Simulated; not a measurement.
# InH3: one structure at several levels

The atoms stand at a structure displaced at random from a GFN2-xTB minimum. How far do the functionals agree with CCSD(T) there?

Method: single points in def2-TZVPP; program: unnamed code, Gaussian basis.

Correlated methods freeze the cores. Filled d shells of the heavier atoms are correlated. Core potentials replace the inner electrons past krypton, and spin-orbit coupling is left out.

## Step 1: Starting geometry

SMILES `[InH3]`, 4 atoms, charge 0, spin multiplicity 1.

Atoms are counted from 1 here; the program's logs count them from 0.

Bond lengths: In1–H2 1.716 Å, In1–H3 1.810 Å, In1–H4 1.475 Å. Angles: H2–In1–H3 104.7°, H2–In1–H4 123.3°, H3–In1–H4 130.5°.

Coordinates:

```
In    0.2123   -0.1396   -0.0609
H     0.4521    1.4628    0.5044
H    -1.1861   -0.0183   -1.2042
H     0.8400   -1.3203    0.5612
```

## Step 2: CCSD(T)/def2-TZVPP

Contents of run/in.yaml:

```yaml
crystal:
  periodic: [false, false, false]
  atoms:
    - {symbol: In, position_ang: [0.212300, -0.139600, -0.060900]}
    - {symbol: H, position_ang: [0.452100, 1.462800, 0.504400]}
    - {symbol: H, position_ang: [-1.186100, -0.018300, -1.204200]}
    - {symbol: H, position_ang: [0.840000, -1.320300, 0.561200]}
basis:
  gaussian: {orbitals: def2-TZVPP}
correlation: {method: ccsd_t}
output: {forces: true}
```

The command line of these runs was not kept.

Standard output (excerpt; [...] marks lines left out):

```text
Functional definition: HF
  name "HF"
  cite "Fock, Z. Phys. 61, 126 (1930) doi:10.1007/BF01340294"
  parent pbe
[...]
707 factors; integrals over basis functions are off by at most 7.9e-4 eV
[...]
mean field -5194.31551806 eV, -190.8875744552 hartree, gradient 2.6e-6 eV, S^2 0.000000; 0 other end points of the search recorded, 0 dependent functions left out
4 core orbitals not correlated: weight in the atoms' cores, before any rotation towards them, 1.000 or more for the frozen orbitals, at most 0.000 for the correlated occupied ones
reference -5194.31551806 eV, -190.8875744552 hartree; 8, 8 occupied and 80, 80 virtual orbitals, 707 factors
second order -8.41261418 eV of doubles, -0.00000000 eV of singles
cycle   1  -8.44255777 eV  change   -3.0e-2 eV  update   7.4e-2
[...]
cycle  10  -8.73558845 eV  change    2.6e-6 eV  update   2.9e-6
perturbative correction -0.20298716 eV, -0.0074596406 hartree
[...]
Total energy: -5203.25409367 eV, -191.2160610502 hartree
Atom 0 at     0.212300    -0.139600    -0.060900 Å, force    -3.168113     4.086042    -2.203310 eV/Å
Atom 1 at     0.452100     1.462800     0.504400 Å, force     0.259129     0.144514     0.028557 eV/Å
Atom 2 at    -1.186100    -0.018300    -1.204200 Å, force     0.799632    -0.317150     0.408395 eV/Å
Atom 3 at     0.840000    -1.320300     0.561200 Å, force     2.109352    -3.913406     1.766358 eV/Å
Dipole moment:     0.171243    -0.179826     0.015970 e Å
```

It took 7.5 s on 4 threads, shared host; peak memory 0.49 GiB.

## Step 3: PBE0-D4/def2-TZVPP

Changes to run/in.yaml since step 2:

```diff
@@ -9,3 +9,3 @@
   gaussian: {orbitals: def2-TZVPP}
-correlation: {method: ccsd_t}
-output: {forces: true}
+hamiltonian: {xc: pbe0, dispersion: d4}
+output: {forces: true, orbitals: {seedname: orbitals}}
```

The log in run was not kept; the run's report gives a total energy of -5220.872515 eV.

Run time: 0.6 s. Hardware: 4 threads, shared host; peak memory 0.15 GiB.

## Step 4: wB97M-V/def2-TZVPP

Changes to run/in.yaml since step 3:

```diff
@@ -9,3 +9,3 @@
   gaussian: {orbitals: def2-TZVPP}
-hamiltonian: {xc: pbe0, dispersion: d4}
-output: {forces: true, orbitals: {seedname: orbitals}}
+hamiltonian: {xc: {name: wB97M-V}}
+output: {forces: true}
```

Standard output (excerpt; [...] marks lines left out):

```text
Functional definition: wB97M-V
  name "wB97M-V"
  cite "Mardirossian & Head-Gordon, J. Chem. Phys. 144, 214110 (2016) doi:10.1063/1.4952647"
  cite "Becke, J. Chem. Phys. 107, 8554 (1997) doi:10.1063/1.475007"
  cite "Vydrov & Van Voorhis, J. Chem. Phys. 133, 244103 (2010) doi:10.1063/1.3521275"
  # Of w^i u^j: cxij and so on, Table III.
[...]
  gx(w, u) = 1 - cx + cx01*u + cx10*w
  gss(w, u) = css00 + css04*u^4 + css10*w + css20*w^2 + css43*w^4*u^3
  gos(w, u) = cos00 + cos10*w + (cos20 + cos21*u)*w^2 + (cos60 + cos61*u)*w^6
[...]
      + integral(e_c_pw_mod_opposite_spin*gos(b97_w_opposite, b97_u_opposite)) + vv10(b, c)
601 factors; their error is unknown
150 factors; integrals over basis functions are off by at most 3.2e-5 eV
[...]
mean field -5219.19896693 eV, -191.8020243346 hartree, gradient 7.9e-5 eV, S^2 0.000000; 0 other end points of the search recorded, 0 dependent functions left out
[...]
reference -5219.19903020 eV, -191.8020266597 hartree; 12, 12 occupied and 80, 80 virtual orbitals, 601 factors
Total energy: -5219.19903020 eV, -191.8020266597 hartree
Atom 0 at     0.212300    -0.139600    -0.060900 Å, force    -3.190691     4.122133    -2.215099 eV/Å
Atom 1 at     0.452100     1.462800     0.504400 Å, force     0.258801     0.132636     0.023866 eV/Å
Atom 2 at    -1.186100    -0.018300    -1.204200 Å, force     0.818991    -0.324888     0.422872 eV/Å
Atom 3 at     0.840000    -1.320300     0.561200 Å, force     2.112899    -3.929881     1.768360 eV/Å
Dipole moment:     0.176456    -0.183467     0.020974 e Å
```

Wall time 1.5 s (4 threads, shared host); peak memory 0.19 GiB.

## Step 5: r2SCAN-D4/def2-TZVPP

Changes to run/in.yaml since step 4:

```diff
@@ -9,3 +9,3 @@
   gaussian: {orbitals: def2-TZVPP}
-hamiltonian: {xc: {name: wB97M-V}}
+hamiltonian: {xc: r2scan, dispersion: d4}
 output: {forces: true}
```

Standard output (excerpt; [...] marks lines left out):

```text
Functional definition: r2SCAN
  name "r2SCAN"
  cite "Furness, Kaplan, Ning, Perdew & Sun, J. Phys. Chem. Lett. 11, 8208 (2020) doi:10.1021/acs.jpclett.0c02405"
  cite "Furness, Kaplan, Ning, Perdew & Sun, J. Phys. Chem. Lett. 11, 9248 (2020) doi:10.1021/acs.jpclett.0c03077"
  parent r2scan
[...]
565 factors; their error is unknown
[...]
mean field -5222.83118204 eV, -191.9355057778 hartree, gradient 1.6e-5 eV, S^2 0.000000; 0 other end points of the search recorded, 0 dependent functions left out
[...]
reference -5222.83119883 eV, -191.9355063947 hartree; 12, 12 occupied and 80, 80 virtual orbitals, 565 factors
Total energy: -5222.83922728 eV, -191.9358014349 hartree
Atom 0 at     0.212300    -0.139600    -0.060900 Å, force    -3.121232     4.001372    -2.157712 eV/Å
Atom 1 at     0.452100     1.462800     0.504400 Å, force     0.254736     0.181888     0.028726 eV/Å
Atom 2 at    -1.186100    -0.018300    -1.204200 Å, force     0.769628    -0.300078     0.382363 eV/Å
Atom 3 at     0.840000    -1.320300     0.561200 Å, force     2.096868    -3.883183     1.746624 eV/Å
Dipole moment:     0.169528    -0.178836     0.022237 e Å
```

It took 0.8 s on 4 threads, shared host; peak memory 0.15 GiB.

## Step 6: PBE-D4/def2-TZVPP

Changes to run/in.yaml since step 5:

```diff
@@ -9,3 +9,3 @@
   gaussian: {orbitals: def2-TZVPP}
-hamiltonian: {xc: r2scan, dispersion: d4}
+hamiltonian: {xc: pbe, dispersion: d4}
 output: {forces: true}
```

The log in run was not kept; the run's report gives a total energy of -5220.763305 eV.

Run time: 0.55 s. Hardware: 4 threads, shared host; peak memory 0.14 GiB.

## Step 7: wB97X-V/def2-TZVPP

Changes to run/in.yaml since step 6:

```diff
@@ -9,3 +9,3 @@
   gaussian: {orbitals: def2-TZVPP}
-hamiltonian: {xc: pbe, dispersion: d4}
+hamiltonian: {xc: {name: wB97X-V}}
 output: {forces: true}
```

The log in run was not kept; the run's report gives a total energy of -5220.447335 eV.

Run time: 1.3 s. Hardware: 4 threads, shared host; peak memory 0.19 GiB.

## Step 8: BHLYP-D4/def2-TZVPP

Changes to run/in.yaml since step 7:

```diff
@@ -9,3 +9,3 @@
   gaussian: {orbitals: def2-TZVPP}
-hamiltonian: {xc: {name: wB97X-V}}
+hamiltonian: {xc: {name: BHLYP}, dispersion: d4}
 output: {forces: true}
```

The log in run was not kept; the run's report gives a total energy of -5218.808875 eV.

Wall time 0.5 s (4 threads, shared host); peak memory 0.16 GiB.

## Step 9: The levels compared

| method | RMS force component (eV/Å) | RMS error against CCSD(T) (eV/Å) | angle to CCSD(T) forces (°) | dipole (D) |
| --- | --- | --- | --- | --- |
| CCSD(T) | 2.150 | reference | reference | 1.20 |
| PBE0-D4 | 2.155 | 0.039 | 1.0 | 1.19 |
| wB97M-V | 2.163 | 0.016 | 0.2 | 1.23 |
| r2SCAN-D4 | 2.119 | 0.037 | 0.5 | 1.19 |
| PBE-D4 | 2.124 | 0.108 | 2.8 | 1.14 |
| wB97X-V | 2.180 | 0.031 | 0.2 | 1.24 |
| BHLYP-D4 | 2.203 | 0.056 | 0.5 | 1.27 |

Energy less the free neutral atoms in their ground states at the same level (atoms from separate runs):

Differences are taken before rounding.

| method | rung | energy less atoms (eV) | from CCSD(T) (eV) |
| --- | --- | --- | --- |
| PBE-D4 | GGA | -6.621 | +0.300 |
| r2SCAN-D4 | meta-GGA | -6.927 | -0.005 |
| PBE0-D4 | hybrid | -6.706 | +0.215 |
| BHLYP-D4 | hybrid | -6.859 | +0.063 |
| wB97X-V | range-separated hybrid | -7.112 | -0.190 |
| wB97M-V | range-separated hybrid | -7.043 | -0.122 |
| Hartree-Fock | wavefunction | -4.847 | +2.074 |
| MP2 | wavefunction | -6.499 | +0.422 |
| CCSD | wavefunction | -6.888 | +0.033 |
| CCSD(T) | wavefunction | -6.921 | 0 |

Cost and force error (times from a shared host):

| method | time | RMS force error (eV/Å) |
| --- | --- | --- |
| CCSD(T) | 7.5 s | 0 |
| PBE0-D4 | 0.6 s | 0.039 |
| wB97M-V | 1.5 s | 0.016 |
| r2SCAN-D4 | 0.8 s | 0.037 |
| PBE-D4 | 0.55 s | 0.108 |
| wB97X-V | 1.3 s | 0.031 |
| BHLYP-D4 | 0.5 s | 0.056 |

## Step 10: Summary of results

```
                                  quantity                                                                                            value
energy less free atoms, CCSD(T)/def2-TZVPP                                                                                        -6.921 eV
                       RMS force component                                                             2.119 to 2.203 eV/Å over the methods
                           RMS force error  PBE0-D4 0.039, wB97M-V 0.016, r2SCAN-D4 0.037, PBE-D4 0.108, wB97X-V 0.031, BHLYP-D4 0.056 eV/Å
                    HOMO and LUMO, PBE0-D4                                                                               -7.64 and -1.97 eV
                             T1 diagnostic                                                                                            0.014
```

In words: Against CCSD(T) the functionals' energies less atoms differ by -0.190 to +0.300 eV, PBE-D4 by +0.300 eV. CCSD(T) in triple zeta still lacks some correlation energy of the bonds, so part of these gaps is its own basis error and they don't rank the functionals. For forces wB97M-V does best and PBE-D4 worst. Frozen-core CCSD(T) forces in triple zeta carry basis errors of their own, and this is one geometry, so small gaps rank nothing.
